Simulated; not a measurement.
**SnH+ (singlet): correlated methods under varied settings at distance Sn1–H2 = 1.553 Å**

Aim: run SnH+ (singlet) at one geometry under a spread of methods and options, and see what each costs and gives.

Method: the settings change from run to run; program: unnamed code, Gaussian basis.

17 further runs of the same task are left out: 15 that didn't finish, 2 set aside as unsound or not needed.

### 1 The geometry

The geometry derives from a PBE0/def2-TZVP stationary point (not a proven minimum). One bond is set to the value named and the two fragments are kept rigid. No spin-orbit coupling is included. Elements past krypton take def2 core potentials.

2 atoms, charge 1, spin multiplicity 1.

Atoms are counted from 1 here; the program's logs count them from 0.

Bond lengths: Sn1–H2 1.553 Å.

### 2 BCCD on UHF/def2-SVP

Contents of in.yaml:

```yaml
crystal:
  periodic: [false, false, false]
  atoms:
    - {symbol: Sn, position_ang: [0.000000, 0.000000, 0.000000]}
    - {symbol: H, position_ang: [0.000000, 0.000000, 1.553000]}
basis:
  gaussian: {orbitals: def2-SVP}
total_charge: 1
magnetization: {spin_polarized: true, initial_magnetization: 0}
correlation: {method: bccd, electrons: outside_noble_gas}
scf: {omitted_lower_state_checks: [cluster_reference]}
```

Started as:

```
> dft run in.yaml --threads 1 --pin off --events-out ev --progress --plain --max-ram 2393MiB
```

The log of the run:

```text
Functional definition: HF
  name "HF"
  cite "Fock, Z. Phys. 61, 126 (1930) doi:10.1007/BF01340294"
  parent pbe
  exchange = exact_x
  correlation = 0
these checks for a lower state are left out or cut short: cluster_reference
393 factors; integrals over basis functions are off by at most 5.7e-4 eV
mean field evaluation 1: about -5813.0787 eV, gradient 5.7e0 eV
mean field evaluation 2: about -5813.0821 eV, gradient 5.7e0 eV
mean field evaluation 4: about -5813.3735 eV, gradient 2.8e-1 eV
mean field evaluation 8: about -5813.3744 eV, gradient 9.7e-7 eV
mean field evaluation 16: about -5813.2102 eV, gradient 1.3e0 eV
mean field -5813.37438774 eV, -213.6375683026 hartree, gradient 1.5e-6 eV, S^2 0.000000; 2 other end points of the search recorded, 0 dependent functions left out
9 core orbitals not correlated: weight in the atoms' cores, before any rotation towards them, 0.997 or more for the frozen orbitals, at most 0.001 for the correlated occupied ones
reference -5813.37438774 eV, -213.6375683026 hartree; 2, 2 occupied and 20, 20 virtual orbitals, 393 factors
second order -1.28781454 eV of doubles, -0.00000000 eV of singles
cycle   1  -1.62098886 eV  change   -3.3e-1 eV  update   5.5e-2
cycle   2  -1.78410399 eV  change   -1.6e-1 eV  update   2.3e-2
cycle   3  -1.78659247 eV  change   -2.5e-3 eV  update   4.8e-3
cycle   4  -1.78755431 eV  change   -9.6e-4 eV  update   9.1e-4
cycle   5  -1.78715950 eV  change    3.9e-4 eV  update   3.2e-4
cycle   6  -1.78710136 eV  change    5.8e-5 eV  update   9.8e-5
cycle   7  -1.78717228 eV  change   -7.1e-5 eV  update   1.8e-5
cycle   8  -1.78715968 eV  change    1.3e-5 eV  update   3.8e-6
cycle   9  -1.78715940 eV  change    2.8e-7 eV  update   9.3e-7
Total energy: -5815.16154714 eV, -213.7032451992 hartree
Checks for a lower state left out: cluster_reference
```

It took 0.54 s on 1 thread of Arm Neoverse V1, shared host.

From the report: ⟨S²⟩ of the determinant 0.000 (pure singlet: 0.00); correlation -1.7872 eV; largest double amplitude 0.08.

### 3 HF/def2-TZVPP

Contents of in.yaml:

```yaml
crystal:
  periodic: [false, false, false]
  atoms:
    - {symbol: Sn, position_ang: [0.000000, 0.000000, 0.000000]}
    - {symbol: H, position_ang: [0.000000, 0.000000, 1.553000]}
basis:
  gaussian: {orbitals: def2-TZVPP}
total_charge: 1
magnetization: {spin_polarized: false}
hamiltonian: {xc: hf, pseudopotentials: {relativity: scalar}}
output: {orbitals: {seedname: orbitals}}
```

Launched as before.

The log of the run:

```text
Functional definition: HF
  name "HF"
  cite "Fock, Z. Phys. 61, 126 (1930) doi:10.1007/BF01340294"
  parent pbe
  exchange = exact_x
  correlation = 0
587 factors; their error is unknown
mean field evaluation 1: about -5812.8300 eV, gradient 1.1e1 eV
mean field evaluation 2: about -5813.1823 eV, gradient 4.0e0 eV
mean field evaluation 4: about -5813.2143 eV, gradient 1.7e-1 eV
mean field evaluation 8: about -5813.5547 eV, gradient 9.7e-2 eV
mean field -5813.55472191 eV, -213.6441954614 hartree, gradient 3.6e-5 eV, S^2 0.000000; 0 other end points of the search recorded, 0 dependent functions left out
reference -5813.55472191 eV, -213.6441954614 hartree; 11, 11 occupied and 53, 53 virtual orbitals, 587 factors
Total energy: -5813.55472191 eV, -213.6441954614 hartree
Relativity: scalar
```

It took 0.27 s on 1 thread of Arm Neoverse V1, shared host.

### 4 CCSDT(Q)/B on RHF/def2-SVP

Contents of in.yaml:

```yaml
crystal:
  periodic: [false, false, false]
  atoms:
    - {symbol: Sn, position_ang: [0.000000, 0.000000, 0.000000]}
    - {symbol: H, position_ang: [0.000000, 0.000000, 1.553000]}
basis:
  gaussian: {orbitals: def2-SVP}
total_charge: 1
magnetization: {spin_polarized: false}
correlation: {method: ccsdt_q_b, electrons: outside_noble_gas}
```

Launched as before.

The log of the run:

```text
Functional definition: HF
  name "HF"
  cite "Fock, Z. Phys. 61, 126 (1930) doi:10.1007/BF01340294"
  parent pbe
  exchange = exact_x
  correlation = 0
665 factors; integrals over basis functions are off by at most 1.4e-7 eV
mean field evaluation 1: about -5813.0780 eV, gradient 8.1e0 eV
mean field evaluation 2: about -5813.0819 eV, gradient 8.1e0 eV
mean field evaluation 4: about -5813.3736 eV, gradient 3.9e-1 eV
mean field evaluation 8: about -5813.3744 eV, gradient 3.7e-4 eV
mean field evaluation 16: about -5813.3744 eV, gradient 1.1e-6 eV
mean field -5813.37441473 eV, -213.6375692948 hartree, gradient 1.1e-6 eV, S^2 0.000000; 0 other end points of the search recorded, 0 dependent functions left out
9 core orbitals not correlated: weight in the atoms' cores, before any rotation towards them, 0.997 or more for the frozen orbitals, at most 0.001 for the correlated occupied ones
reference -5813.37441473 eV, -213.6375692948 hartree; 2, 2 occupied and 20, 20 virtual orbitals, 665 factors
second order -1.28782693 eV of doubles, -0.00000000 eV of singles
cycle   1  -1.61866174 eV  change   -3.3e-1 eV  update   5.7e-2
cycle   2  -1.80777841 eV  change   -1.9e-1 eV  update   2.5e-2
cycle   3  -1.81213386 eV  change   -4.4e-3 eV  update   4.8e-3
cycle   4  -1.81264270 eV  change   -5.1e-4 eV  update   1.0e-3
cycle   5  -1.81213283 eV  change    5.1e-4 eV  update   3.6e-4
cycle   6  -1.81203158 eV  change    1.0e-4 eV  update   1.3e-4
cycle   7  -1.81210904 eV  change   -7.7e-5 eV  update   3.7e-5
cycle   8  -1.81209075 eV  change    1.8e-5 eV  update   7.7e-6
cycle   9  -1.81208691 eV  change    3.8e-6 eV  update   2.1e-6
cycle  10  -1.81208807 eV  change   -1.2e-6 eV  update   4.4e-7
cycle  11  -1.81208801 eV  change    5.7e-8 eV  update   1.3e-7
perturbative correction -0.00058095 eV, -0.0000213496 hartree
Total energy: -5815.18708370 eV, -213.7041836505 hartree
```

It took 0.66 s on 1 thread of Arm Neoverse V1, shared host.

From the report: correlation -1.8127 eV; T1 0.009; largest double amplitude 0.08.

### 5 BCCD on UHF/def2-mTZVP

Contents of in.yaml:

```yaml
crystal:
  periodic: [false, false, false]
  atoms:
    - {symbol: Sn, position_ang: [0.000000, 0.000000, 0.000000]}
    - {symbol: H, position_ang: [0.000000, 0.000000, 1.553000]}
basis:
  gaussian: {orbitals: def2-mTZVP}
total_charge: 1
magnetization: {spin_polarized: true, initial_magnetization: 0}
correlation: {method: bccd, electrons: outside_noble_gas}
```

The command is unchanged.

The log of the run:

```text
Functional definition: HF
  name "HF"
  cite "Fock, Z. Phys. 61, 126 (1930) doi:10.1007/BF01340294"
  parent pbe
  exchange = exact_x
  correlation = 0
467 factors; integrals over basis functions are off by at most 2.6e-4 eV
mean field evaluation 1: about -5813.0581 eV, gradient 6.3e0 eV
mean field evaluation 2: about -5813.0848 eV, gradient 6.3e0 eV
mean field evaluation 4: about -5813.4135 eV, gradient 5.3e-1 eV
mean field evaluation 8: about -5813.4158 eV, gradient 3.1e-4 eV
mean field evaluation 16: about -5812.5582 eV, gradient 4.1e0 eV
mean field evaluation 32: about -5812.5393 eV, gradient 4.3e0 eV
mean field evaluation 64: about -5810.9514 eV, gradient 2.8e0 eV
mean field -5813.41580493 eV, -213.6390903566 hartree, gradient 1.8e-6 eV, S^2 0.000000; 5 other end points of the search recorded, 0 dependent functions left out
determinant -5813.41580493 eV, -213.6390903566 hartree, with singles and doubles -5815.05601356 eV, -213.6993669119 hartree
determinant -5811.09059439 eV, -213.5536404451 hartree, with singles and doubles -5812.49933326 eV, -213.6054106437 hartree
9 core orbitals not correlated: weight in the atoms' cores, before any rotation towards them, 0.998 or more for the frozen orbitals, at most 0.001 for the correlated occupied ones
reference -5813.41580493 eV, -213.6390903566 hartree; 2, 2 occupied and 28, 28 virtual orbitals, 467 factors
second order -1.16852599 eV of doubles, -0.00000000 eV of singles
cycle   1  -1.62339879 eV  change   -4.6e-2 eV  update   1.3e-2
cycle   2  -1.62695995 eV  change   -3.6e-3 eV  update   4.2e-3
cycle   3  -1.62940732 eV  change   -2.4e-3 eV  update   1.3e-3
cycle   4  -1.62994822 eV  change   -5.4e-4 eV  update   3.4e-4
cycle   5  -1.63002920 eV  change   -8.1e-5 eV  update   1.1e-4
cycle   6  -1.63003036 eV  change   -1.2e-6 eV  update   2.9e-5
cycle   7  -1.63002489 eV  change    5.5e-6 eV  update   7.4e-6
cycle   8  -1.63002225 eV  change    2.6e-6 eV  update   2.1e-6
Total energy: -5815.04582718 eV, -213.6989925694 hartree
```

Wall time 1.1 s (1 thread of Arm Neoverse V1, shared host).

From the report: ⟨S²⟩ of the determinant 0.000 (pure singlet: 0.00); correlation -1.6300 eV; largest double amplitude 0.07.

### 6 CCSD on RHF/def2-TZVPP

Contents of in.yaml:

```yaml
crystal:
  periodic: [false, false, false]
  atoms:
    - {symbol: Sn, position_ang: [0.000000, 0.000000, 0.000000]}
    - {symbol: H, position_ang: [0.000000, 0.000000, 1.553000]}
basis:
  gaussian: {orbitals: def2-TZVPP}
total_charge: 1
magnetization: {spin_polarized: false}
correlation: {method: ccsd, electrons: outside_noble_gas}
accuracy: high
```

The command is unchanged.

The log of the run:

```text
Functional definition: HF
  name "HF"
  cite "Fock, Z. Phys. 61, 126 (1930) doi:10.1007/BF01340294"
  parent pbe
  exchange = exact_x
  correlation = 0
1089 factors; integrals over basis functions are off by at most 3.3e-9 eV
mean field evaluation 1: about -5813.1681 eV, gradient 1.1e1 eV
mean field evaluation 2: about -5813.1710 eV, gradient 1.1e1 eV
mean field evaluation 4: about -5813.5506 eV, gradient 8.6e-1 eV
mean field evaluation 8: about -5813.5543 eV, gradient 6.0e-4 eV
mean field evaluation 16: about -5813.5518 eV, gradient 1.7e-1 eV
mean field -5813.55430823 eV, -213.6441802588 hartree, gradient 2.3e-8 eV, S^2 0.000000; 0 other end points of the search recorded, 0 dependent functions left out
9 core orbitals not correlated: weight in the atoms' cores, before any rotation towards them, 0.997 or more for the frozen orbitals, at most 0.001 for the correlated occupied ones
reference -5813.55430823 eV, -213.6441802588 hartree; 2, 2 occupied and 53, 53 virtual orbitals, 1089 factors
second order -1.57365167 eV of doubles, -0.00000000 eV of singles
cycle   1  -1.87871032 eV  change   -3.1e-1 eV  update   5.2e-2
cycle   2  -2.03280991 eV  change   -1.5e-1 eV  update   2.3e-2
cycle   3  -2.03711503 eV  change   -4.3e-3 eV  update   4.9e-3
cycle   4  -2.03725661 eV  change   -1.4e-4 eV  update   1.2e-3
cycle   5  -2.03696916 eV  change    2.9e-4 eV  update   4.3e-4
cycle   6  -2.03696235 eV  change    6.8e-6 eV  update   1.3e-4
cycle   7  -2.03701627 eV  change   -5.4e-5 eV  update   2.5e-5
cycle   8  -2.03701103 eV  change    5.2e-6 eV  update   5.0e-6
cycle   9  -2.03700982 eV  change    1.2e-6 eV  update   1.2e-6
cycle  10  -2.03701031 eV  change   -5.0e-7 eV  update   3.0e-7
cycle  11  -2.03701029 eV  change    2.3e-8 eV  update   6.2e-8
cycle  12  -2.03701028 eV  change    1.1e-8 eV  update   2.2e-8
cycle  13  -2.03701027 eV  change    7.3e-9 eV  update   1.4e-8
cycle  14  -2.03700984 eV  change    4.3e-7 eV  update   1.1e-7
cycle  15  -2.03700968 eV  change    1.6e-7 eV  update   3.9e-8
cycle  16  -2.03700966 eV  change    2.0e-8 eV  update   1.1e-8
cycle  17  -2.03700966 eV  change   -3.9e-9 eV  update   4.3e-9
cycle  18  -2.03700966 eV  change  -9.3e-10 eV  update   1.2e-9
cycle  19  -2.03700966 eV  change  -4.1e-11 eV  update  4.6e-10
Total energy: -5815.59131789 eV, -213.7190389832 hartree
```

Run time: 1.9 s. Hardware: 1 thread of Arm Neoverse V1, shared host.

From the report: correlation -2.0370 eV; T1 0.009; largest double amplitude 0.07.

(Part 1 of 2 ends here.)
